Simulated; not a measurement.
# InBi: electron–phonon coupling, part 2 of 2

Aim: for InBi, tighten the relaxation for response calculations and compute electron–phonon coupling and what follows from it.

DFT PBE, scalar-relativistic, plane waves, PAW.

## 3. Electron–phonon coupling

The COD entry's cell or inner coordinates are ideal or old and differ from later refinements, so a difference from it is no clean test against experiment.

Input file input.yaml:

```yaml
crystal:
  lattice:
    - [4.9880327415, 0.0, 0.0]
    - [0.0, 4.9880327415, 0.0]
    - [0.0, 0.0, 5.0203478898]
  atoms:
    - { symbol: In, position: [0.0, 0.0, 0.0] }
    - { symbol: In, position: [0.5, 0.5, 0.0] }
    - { symbol: Bi, position: [0.0, 0.5, 0.3912159999] }
    - { symbol: Bi, position: [0.5, 0.0, 0.6087840001] }
basis:
  ecutwfc: 420
kpoints:
  mp_grid: { grid: [8, 8, 10] }
hamiltonian:
  xc: pbe
scf:
  occupations: { method: fermi_dirac, width: 0.15 }
output:
  eigenvalues: true
phonons:
  method: dfpt
  eigenvectors: true
  qmesh: [2, 2, 2]
  temperatures: { t_max: 1000, t_step: 25 }
  qpath:
    path:
      - [[0.0, 0.0, 0.0], [0.0, 0.5, 0.0], [0.5, 0.5, 0.0], [0.0, 0.0, 0.0], [0.0, 0.0, 0.5], [0.0, 0.5, 0.5], [0.5, 0.5, 0.5], [0.0, 0.0, 0.5]]
      - [[0.0, 0.5, 0.0], [0.0, 0.5, 0.5]]
      - [[0.5, 0.5, 0.0], [0.5, 0.5, 0.5]]
    npoints: 8
  electrical_resistivity: { temperatures: [100, 200, 300, 500] }
  superconductivity: {}
```

On the command line:

```
$ dft run input.yaml --threads 8 --pin off --max-ram 22528MiB --backend cpu --events-out ev --progress --plain --runs-dir out
```

Standard output:

```text
Warning: phonons: the dynamical matrix that this run interpolates holds no multipole term above the dipole-dipole one, and a site of this crystal is no centre of inversion, so its interpolated transverse optical and acoustic branches and sound speeds can stay off near Gamma, and the density of states and the thermodynamics with them. What a run solves at a wave vector of phonons.qpoints, Gamma apart, where the deck admits one, is free of this, and under fd what a larger phonons.supercell samples
Warning: RAYON_NUM_THREADS=8 ignored (pool sized by the plan → 8); use --threads N
band count auto-derived: 35 (N_el = 56.0; filled up to band 28; 34 by the electrons, moments and atoms)
Engine: dft, x86_64-unknown-linux-gnu
Pseudopotentials: kind: paw
Pseudopotential: In, paw, valence charge 13, recommended cutoff 420 eV (normal), In.paw
Pseudopotential: Bi, paw, valence charge 15, recommended cutoff 420 eV (normal), Bi.paw
Functional definition: PBE
  parameter kappa = 0.804
  parameter beta = 0.06672455060314922
  exchange = pbe_x(kappa = kappa, mu = beta*pi^2/3)
  correlation = pbe_c(beta = beta)
Crystal: 4 atoms, lattice volume = 124.909 Å³
Basis set: ecut = 420 eV, 2469 PW (Γ), exchange–correlation on 72×72×72 points (8 copies of the dense FFT grid, shifted against one another)
Bands: 35, of which v1, the nominal top of the filled ones, is band 28 counted from 1 (27 counted from 0)
Symmetry: 16 space group operations
k-points: 90 of 640
Non-local potential: In, projectors of the file, l = 0: 2, l = 1: 2, l = 2: 2, l = 3: 2
Non-local potential: Bi, projectors of the file, l = 0: 2, l = 1: 2, l = 2: 2, l = 3: 2
PAW form: soft (Blöchl's): semilocal exchange-correlation on the pseudo side does not see the compensation charge
PAW one-centre angular grid: In, 590 points (default); XC on 64 Gauss nodes
PAW one-centre angular grid: Bi, 590 points (default); XC on 64 Gauss nodes
Initial density: superposition of atomic densities (neutral atoms: chi_scale 0, normalization atom), corrected by the library's trained network
Initial wavefunctions: pseudopotential atomic-orbital guess
Functional: x = pbe(κ = 0.804, μ = 0.2195149727645171), c = pbe(β = 0.06672455060314922)
SCF iter   1: F=—  HF=-35988.862301 eV  |F-HF|=—  |Δ(HF+E_count)|=         —  Δρ=1.38e-3  dr2=5.06e-3  ethr=1.77e-3  ⟨swp⟩=6.7  Hψ=14053  notcnv=0
preconditioner: auto → Kerker (q_TF=auto, 2.387 Å⁻¹)  [metal: Δε(μ)=0.053 eV  Ē_g=17.661 eV  σ=0.150 eV  W_gap=0.09  n_scr=26 (ndim 8)  ℏωp=24.9 eV  f_vac=0.000  D(μ)=1.39/eV (n_scr^D=6)]
SCF iter   2: F=—  HF=-35988.860710 eV  |F-HF|=—  |Δ(HF+E_count)|=   1.59e-3  Δρ=8.21e-4  dr2=1.79e-3  ethr=9.04e-6  ⟨swp⟩=2.0  Hψ=6097  notcnv=0
SCF iter   3: F=—  HF=-35988.860614 eV  |F-HF|=—  |Δ(HF+E_count)|=   9.52e-5  Δρ=2.75e-4  dr2=1.69e-4  ethr=3.19e-6  ⟨swp⟩=2.0  Hψ=3620  notcnv=0
SCF iter   4: F=—  HF=-35988.860578 eV  |F-HF|=—  |Δ(HF+E_count)|=   3.59e-5  Δρ=1.07e-4  dr2=1.44e-5  ethr=3.01e-7  ⟨swp⟩=2.1  Hψ=3996  notcnv=0
SCF iter   5: F=—  HF=-35988.860584 eV  |F-HF|=—  |Δ(HF+E_count)|=   5.58e-6  Δρ=1.85e-5  dr2=4.24e-7  ethr=2.57e-8  ⟨swp⟩=2.0  Hψ=5681  notcnv=0
SCF iter   6: F=—  HF=-35988.860591 eV  |F-HF|=—  |Δ(HF+E_count)|=   6.59e-6  Δρ=8.39e-6  dr2=7.88e-8  ethr=7.57e-10  ⟨swp⟩=2.0  Hψ=3933  notcnv=0
SCF iter   7: F=—  HF=-35988.860591 eV  |F-HF|=—  |Δ(HF+E_count)|=   7.97e-9  Δρ=1.64e-6  dr2=3.28e-9  ethr=1.41e-10  ⟨swp⟩=2.0  Hψ=5660  notcnv=0
SCF iter   8: F=—  HF=-35988.860591 eV  |F-HF|=—  |Δ(HF+E_count)|=  9.60e-10  Δρ=4.24e-7  dr2=2.24e-10  ethr=5.86e-12  ⟨swp⟩=2.9  Hψ=5282  notcnv=0
SCF iter   9: F=—  HF=-35988.860591 eV  |F-HF|=—  |Δ(HF+E_count)|=  1.75e-10  Δρ=1.08e-7  dr2=1.88e-11  ethr=1.00e-12  ⟨swp⟩=2.0  Hψ=3601  notcnv=0
SCF iter  10: F=-35988.860591 eV  HF=-35988.860591 eV  |F-HF|=7.28e-12  |Δ(HF+E_count)|=    0.00e0  Δρ=2.58e-8  dr2=1.25e-12  ethr=1.00e-12  ⟨swp⟩=6.4  Hψ=14315  notcnv=0
SCF 1 converged in 10 iterations: F = -35988.860591 eV  dr2 = 1.25e-12
[... 3 lines left out ...]
eigensolver tolerance schedule: the retry pair's looser diagonalisation over-reported the residual by 404903.05 of it (diagonalisation noise at an unbounded share of the residual, at the tolerance the schedule requests for it); recorded, not acted on — ethr = c·dr2/N_el stays at c = 1.0e-1
[... 4 lines left out ...]
SCF 2 converged in 4 iterations: F = -35988.860591 eV  dr2 = 1.89e-12
phonons: the bands overlap, so this run is a metal and interpolates without the dipole-dipole term. If the crystal is really an insulator or semiconductor, its LO-TO splitting is missing
NSCF: frozen V_eff on 90 k-points
WARN: eigensolver did not converge in 2 slots of this pass, the one above among them; of largest residual over every band (k=1): 1 band(s) unlocked (lowest unlocked band 34, counted from 0; max residual 5.26e-4 eV among the unlocked bands, 5.26e-4 eV over every band); of lowest unlocked band (k=1): band 34
NSCF: frozen V_eff on 150 k-points
DFPT response loops at q = (0, 0, 0) (fractional): preconditioner auto → Kerker (q_TF=auto, 2.387 Å⁻¹) (partly filled bands, converged f_vac=0.000); β = 1.00, the filter's whole step (`scf.mixing.beta` (0.50) is not read by the response loops under this deck's `scf.mixing.preconditioner`; to damp them name `kerker` or `kerker_dos`, under which they read `scf.mixing.beta`, and type it under 1.00, their step now; both keys bind the ground state too); Broyden in place of MSR1
NSCF: frozen V_eff on 300 k-points
DFPT response loops at q = (0, 0, -0.5) (fractional): mixed as the last ones told, above
NSCF: frozen V_eff on 300 k-points
DFPT response loops at q = (0, -0.5, 0) (fractional): mixed as the last ones told, above
NSCF: frozen V_eff on 300 k-points
DFPT response loops at q = (0, -0.5, -0.5) (fractional): mixed as the last ones told, above
NSCF: frozen V_eff on 300 k-points
DFPT response loops at q = (-0.5, -0.5, 0) (fractional): mixed as the last ones told, above
NSCF: frozen V_eff on 300 k-points
DFPT response loops at q = (-0.5, -0.5, -0.5) (fractional): mixed as the last ones told, above
[... 10 lines left out ...]
SCF 3 converged in 10 iterations: F = -35988.860591 eV  dr2 = 1.29e-12
NSCF: frozen V_eff on 90 k-points
NSCF: frozen V_eff on 90 k-points
NSCF: frozen V_eff on 75 k-points
NSCF: frozen V_eff on 196 k-points
SCF converged after 10 iterations
Free energy (F): -35988.860591 eV
Harris-Foulkes:  -35988.860591 eV  (|F-HF|=7.28e-12)
Internal energy: -35988.749866 eV  (E = F + TS)
E sigma→0 (E₀):  -35988.805228 eV
Entropy (-TS):   -0.110725 eV (-27.681 meV/atom)
Fermi energy:    9.657553 eV
--- Per-component energies (eV) ---
  E_band       = -277.220329
  E_kinetic    = 1086.031120
  E_local      = -5291.560937  (includes V_loc(G=0)·N_el)
  E_nonlocal   = 1851.281059
  E_hartree    = 1867.469526
  E_xc         = -733.409701
  E_vxc        = -486.964560  (∫ρ·V_xc dr)
  E_paw        = -29631.165780  (= ΣΔE_a)
  E_vpaw       = -1170.945213  (= ΣTr[D̂ρ^β])
  E_aug_tail   = -0.000808  (compensation charges beyond the density's cutoff)
  E_ewald      = -5137.394344
  E_smearing   = -0.110725  (= −TS)
  E_closure    = 0.000000  (closes the sum)
  Σ components = -35988.860591   (vs F -35988.860591, Δ=0.00e0)
--- Band table (eV; the first three rows and the last of 90) ---
[... 4 lines left out ...]
--- Phonons (Γ-DFPT): 4 representative perturbations + reference (Σ response iterations 18) ---
  ASR residual: 8.050e-6 → 0.000e0 eV/Å²; symmetrization residual: 4.179e-7 eV/Å²
  ASR residual per site (eV/Å²): 5.64e-6 5.64e-6 8.05e-6 8.05e-6
  Γ frequencies (cm⁻¹): 0.00 0.00 0.00 36.73 36.73 51.73 68.97 68.97 75.50 98.60 98.60 111.34
--- Phonons (arbitrary-q DFPT): 6 irreducible q on the 2×2×2 mesh ---
  q = [0.0000, 0.0000, 0.0000] (star 1, of the zone-centre solve; hermiticity 2.89e-7, symmetrization 4.79e-12): -0.00 -0.00 0.00 36.73 36.73 51.73 68.97 68.97 75.50 98.60 98.60 111.34
  q = [0.0000, 0.0000, -0.5000] (star 1, 4 solved perturbations in 480 linear systems a pass and spin channel, the states on 150 of 640 k-point pairs; hermiticity 4.35e-7, symmetrization 8.59e-12): 30.50 30.50 36.88 37.08 37.08 71.10 73.40 73.40 77.31 101.35 102.10 102.10
  q = [0.0000, -0.5000, 0.0000] (star 2, 6 solved perturbations on 150 of 640 k-point pairs; hermiticity 5.14e-7, symmetrization 3.18e-13): 29.88 29.88 39.09 39.09 51.56 51.56 86.03 86.03 86.90 86.90 98.09 98.09
  q = [0.0000, -0.5000, -0.5000] (star 2, 6 solved perturbations on 150 of 640 k-point pairs; hermiticity 3.90e-7, symmetrization 3.80e-13): 24.98 24.98 37.12 37.12 43.64 43.64 80.44 80.44 85.70 85.70 100.90 100.90
  q = [-0.5000, -0.5000, 0.0000] (star 1, 4 solved perturbations in 480 linear systems a pass and spin channel, the states on 150 of 640 k-point pairs; hermiticity 2.34e-7, symmetrization 1.21e-12): 26.38 26.38 48.85 48.85 52.76 52.76 55.84 55.84 91.12 91.12 107.66 107.66
  q = [-0.5000, -0.5000, -0.5000] (star 1, 4 solved perturbations in 480 linear systems a pass and spin channel, the states on 150 of 640 k-point pairs; hermiticity 4.92e-8, symmetrization 1.23e-11): 31.03 31.03 44.67 44.67 48.39 48.39 54.75 54.75 96.15 96.15 109.32 109.32
  sum rule: each row above includes the acoustic sum rule's correction from the zone centre's row sums; it moved no ω² by more than (0.12 cm⁻¹)²
  mesh force constants: q→R imaginary residual 2.48e-17; ASR residual 8.050e-6 → 0.000e0 eV/Å²; symmetrization residual 8.882e-16 eV/Å²
  interpolated dispersion: 75 rows × 12 modes
  density of states and harmonic sums: on the 14×14×12 q-mesh, interpolated from the force constants of a 2×2×2 supercell (no non-analytic term)
  largest difference from the sums on the solved wave vectors: F 1.13e-1 eV, S 1.45e-4 and C_V 3.22e-5 eV/K
  zero-point energy: 0.047014 eV/cell   skipped modes (ω ≤ 0): 3   left out of the sums: 1.06e-4 of the cell's modes: C_V's classical limit lies that fraction below 3 k_B per atom; for a crystal, a wire or a layer, F and S can be off by more, and a phonons.interpolated_qmesh denser along its periods is the remedy for the sampling
--- Electrical resistivity: potentials and phonons of a 2×2×2 supercell ---
  scattering by harmonic phonons alone, with no dipole-dipole term; scattering by other electrons, impurities, surfaces and spin disorder is left out, and so is spin–orbit coupling
  the resistivity is that of a variational response, whose dependence on the energy is improved iteratively
  at the Fermi level of each mesh (of a tensor a third of its trace):
           mesh   spin    states/(eV spin)  plasma energy (eV)         λ      λ_tr    ħω_log (meV)
       12×12×12                     0.4768              3.9190    0.4257    0.4063           5.500
          6×6×6                     0.5754              4.3797    0.5069    0.5087           5.391
          3×3×3                     0.9125              4.6990    0.7772    0.7850           5.789
  resistivity on the deck's mesh, µΩ·cm:
     T (K)       trace/3  mesh converged            xx            yy            zz    lowest order   relaxation time
    100.00      1.2027e1              no      7.9046e0      7.9046e0      2.0271e1        1.2376e1          1.2185e1
    200.00      2.5019e1              no      1.6665e1      1.6665e1      4.1727e1        2.5738e1          2.5361e1
    300.00      3.7887e1              no      2.5452e1      2.5452e1      6.2758e1        3.9250e1          3.8408e1
    500.00      6.4098e1              no      4.3588e1      4.3588e1      1.0512e2        6.8414e1          6.4977e1
  mean free path at 100 K (of a tensor a third of its trace): 32.7 nm by what each carries, 29.3 by the Fermi surface alone
  mean free path at 200 K (of a tensor a third of its trace): 15.4 nm by what each carries, 14.0 by the Fermi surface alone
  mean free path at 300 K (of a tensor a third of its trace): 10.0 nm by what each carries, 9.20 by the Fermi surface alone
  Hall coefficient in a weak field at 300 K (a third of the trace): (none: it, or that of a finer mesh, parts from a neighbouring mesh's by over half of the finer one's) (as a tensor it moves by 52.1 % between the two finest meshes); by each state's relaxation time: 1.917e-10 m³/C; by a constant relaxation time: 3.256e-10 m³/C
  mean free path at 500 K (of a tensor a third of its trace): 5.69 nm by what each carries, 5.41 by the Fermi surface alone
  Hall coefficient in a weak field at 500 K (a third of the trace): (none: it, or that of a finer mesh, parts from a neighbouring mesh's by over half of the finer one's) (as a tensor it moves by 53.3 % between the two finest meshes); by each state's relaxation time: 1.983e-10 m³/C; by a constant relaxation time: 2.983e-10 m³/C
  the resistivity times a path that all electrons share, by the Fermi surface of the deck's mesh alone (a third of the trace): 3.418e-15 Ω·m²
  not converged in the mesh (λ; λ_tr; the resistivity at 100 K by 44.42 %; the resistivity at 200 K by 41.87 %; the resistivity at 300 K by 41.36 %; the resistivity at 500 K by 41.86 %): between neighbouring meshes, the two finest first, λ moves by 19.08 % and 53.30 %, λ_tr by 25.21 % and 54.41 % and the resistivity by up to 44.42 % and 46.57 %; an estimate, no bound, puts it up to 6.1e-7 % above the Boltzmann equation's exact value after up to 3 iterations (at most 30 are made, fewer where the estimate is under 1.0e-6 % of each spin channel's own resistivity)
  vibrations of 8 cells: unjudged by the run; compare a larger repeat
  the changes of the potential over all sites missed a rigid shift's by 0.00 % (the site terms' by 0.03 %)
  at the force constants' own smearing the fine mesh and the k-points of their solves give squared frequencies that differ by 5.8 % of the larger at the most, at (0, 0, 0)
--- Superconductivity: potentials and phonons of a 2×2×2 supercell ---
           mesh         λ    ħω_log (meV)  μ* declared at (meV)
       12×12×12    0.4257           5.500                7.161
          6×6×6    0.5069           5.391                6.969
          3×3×3    0.7772           5.789                7.313
  λ by the species' shares of the modes' patterns: In 0.1806, Bi 0.2451
  with the Fermi level up to 13.7 meV (the hardest mode) off, states and modes as they are: density of states 0.4745 to 0.4823 /eV of one spin and cell, λ 0.4251 to 0.4318
  transition temperature on the deck's mesh (K), isotropic and anisotropic, restricted to the Fermi surface (FSR) and over the full bandwidth (FBW), and the last with the density of states resolved in a narrower window:
        μ*   McMillan   Allen–Dynes      iso. FSR      iso. FBW    aniso. FSR    aniso. FBW  narrow window
      0.08      0.552         0.563         0.496         0.497         0.558         0.560          0.561
      0.10      0.375         0.382         0.326         0.327         0.380         0.382          0.382
      0.12      0.238         0.242         0.201         0.202         0.246         0.247          0.247
      0.13      0.183         0.186         0.153         0.154         0.193         0.194          0.194
      0.14      0.137         0.139         0.114         0.115         0.149         0.150          0.150
      0.16      0.070         0.071    none_found    none_found    none_found    none_found     none_found
      0.20      0.010         0.010    none_found    none_found    none_found    none_found     none_found
  none_found: no transition down to 0.1 K
  isotope coefficients −∂ln Tc/∂ln M under μ* = 0.13, the force constants as they are, of the isotropic transitions restricted to the Fermi surface and over the full bandwidth: In 0.032 and 0.032, Bi 0.228 and 0.229
  gaps at the Fermi level over the full bandwidth under μ* = 0.1, 0.095 K: 0.033 to 0.074 meV
  gaps at the Fermi level over the full bandwidth under μ* = 0.13, 0.048 K: 0.015 to 0.038 meV
  not converged in the mesh (λ, the transition temperature): between neighbouring meshes, the two finest first, λ moves by 19.08 % and 53.30 % and the anisotropic transition temperature over the full bandwidth at μ* = 0.13 by 165.03 % and 365.73 %; converged means that the two finest part by at most 2.00 % and 5.00 %
  vibrations of 8 cells: unjudged by the run; compare a larger repeat
  the changes of the potential over all sites missed a rigid shift's by 0.00 % (the site terms' by 0.03 %)
  at the force constants' own smearing the fine mesh and the k-points of their solves give squared frequencies that differ by 5.8 % of the larger at the most, at (0, 0, 0)
```

Wall time 23 min (8 threads of Intel Xeon at 2.50GHz (Skylake/Cascade Lake), shared host); peak memory 3.7 GiB.

Frequencies at the path's corners, from the force constants of the 2×2×2 mesh (cm⁻¹):

```
point                             frequencies
    X     30 30 39 39 52 52 86 86 87 87 98 98
    M   26 26 49 49 53 53 56 56 91 91 108 108
    Z  30 30 37 37 37 71 73 73 77 101 102 102
    R   25 25 37 37 44 44 80 80 86 86 101 101
    A   31 31 45 45 48 48 55 55 96 96 109 109
```

Phonon density of states in bins of 4 cm⁻¹:

(bin centre (cm⁻¹), share of modes (%)): (2, 0.0), (6, 0.0), (10, 0.1), (14, 0.3), (18, 0.5), (22, 1.0), (26, 3.4), (30, 12.0), (34, 3.4), (38, 9.4), (42, 6.3), (46, 4.8), (50, 4.4), (54, 3.4), (58, 2.1), (62, 2.1), (66, 2.3), (70, 2.7), (74, 2.4), (78, 2.8), (82, 3.7), (86, 2.9), (90, 4.8), (94, 7.3), (98, 6.4), (102, 4.9), (106, 5.6), (110, 0.7)

Harmonic thermodynamics from phthermo.tsv, per atom:

```
T (K)  F_vib (meV)  S (k_B)  C_V (k_B)
    0         11.8     0.00       0.00
   25         11.3     0.72       1.29
   50          8.3     1.97       2.25
   75          3.0     2.96       2.61
  100         -4.3     3.73       2.77
  125        -13.0     4.36       2.85
  150        -23.0     4.89       2.89
  175        -34.0     5.33       2.92
  200        -45.9     5.73       2.94
  225        -58.6     6.07       2.95
  250        -72.1     6.38       2.96
  275        -86.1     6.67       2.97
  300       -100.8     6.93       2.97
  325       -116.0     7.16       2.98
  350       -131.6     7.38       2.98
  375       -147.8     7.59       2.98
  400       -164.3     7.78       2.98
  425       -181.3     7.96       2.99
  450       -198.6     8.13       2.99
  475       -216.3     8.30       2.99
  500       -234.4     8.45       2.99
  525       -252.7     8.59       2.99
  550       -271.4     8.73       2.99
  575       -290.3     8.87       2.99
  600       -309.6     8.99       2.99
  625       -329.1     9.12       2.99
  650       -348.9     9.23       2.99
  675       -368.9     9.35       2.99
  700       -389.1     9.46       2.99
  725       -409.6     9.56       2.99
  750       -430.3     9.66       3.00
  775       -451.2     9.76       3.00
  800       -472.4     9.86       3.00
  825       -493.7     9.95       3.00
  850       -515.2    10.04       3.00
  875       -536.9    10.12       3.00
  900       -558.8    10.21       3.00
  925       -580.9    10.29       3.00
  950       -603.2    10.37       3.00
  975       -625.6    10.45       3.00
 1000       -648.2    10.52       3.00
```

Phonon-limited resistivity from the Boltzmann equation on a 12×12×12 mesh (μΩ·cm):

```
T (K)   ρxx   ρyy   ρzz
  100   7.9   7.9  20.3
  200  16.7  16.7  41.7
  300  25.5  25.5  62.8
  500  43.6  43.6   105
```

Superconducting T_c against the Coulomb pseudopotential μ*, which is an input and isn't computed:

```
  μ*  Allen–Dynes (K)  anisotropic Eliashberg (K)
0.08             0.56                        0.56
0.10             0.38                        0.38
0.12             0.24                        0.25
0.13             0.19                        0.19
0.14             0.14                        0.15
0.16             0.07                   under 0.1
0.20             0.01                   under 0.1
```

## 4. Outcome

The summary covers parts 1 to 2.

| quantity | value |
| --- | --- |
| highest frequency on the q mesh | 111 cm⁻¹ |
| zero-point energy | 11.8 meV/atom |
| S and C_V at 300 K | 6.93 and 2.97 k_B/atom |
| resistivity at 300 K | 25, 63 μΩ·cm |
| coupling constant λ | 0.43 |
| T_c by Allen–Dynes at μ* = 0.10 | 0.38 K |

**Reading.** On the 2×2×2 q mesh all modes are real. At 300 K the heat capacity has reached 99 % of the Dulong–Petit value, so most modes are already excited. The electron–phonon coupling λ = 0.43 is weak. The run reports that the fine mesh isn't converged, so these figures are loose. Spin-orbit coupling is left out for Bi. For a metal these values are sensitive to the k mesh. A measured lattice constant a of InBi is 5.01 Å (quoted in “A topological material in the III-V family: heteroepitaxial InBi on InAs”, 2018, arxiv:1806.03061); the calculated 4.988 Å misses it by -0.4 %. That is the cell relaxed with PBE. Against the measured lattice constant c of InBi, 4.776 Å (“Extremely large magnetoresistance induced by hidden three-dimensional Dirac bands in nonmagnetic semimetal InBi”, 2018, arxiv:1811.09383), the calculated 5.020 Å is off by +5.1 %. So large a difference can come from the functional (as between layers that it hardly binds), but also from another choice of axes, another phase or a misread value. The calculation is for a static lattice.
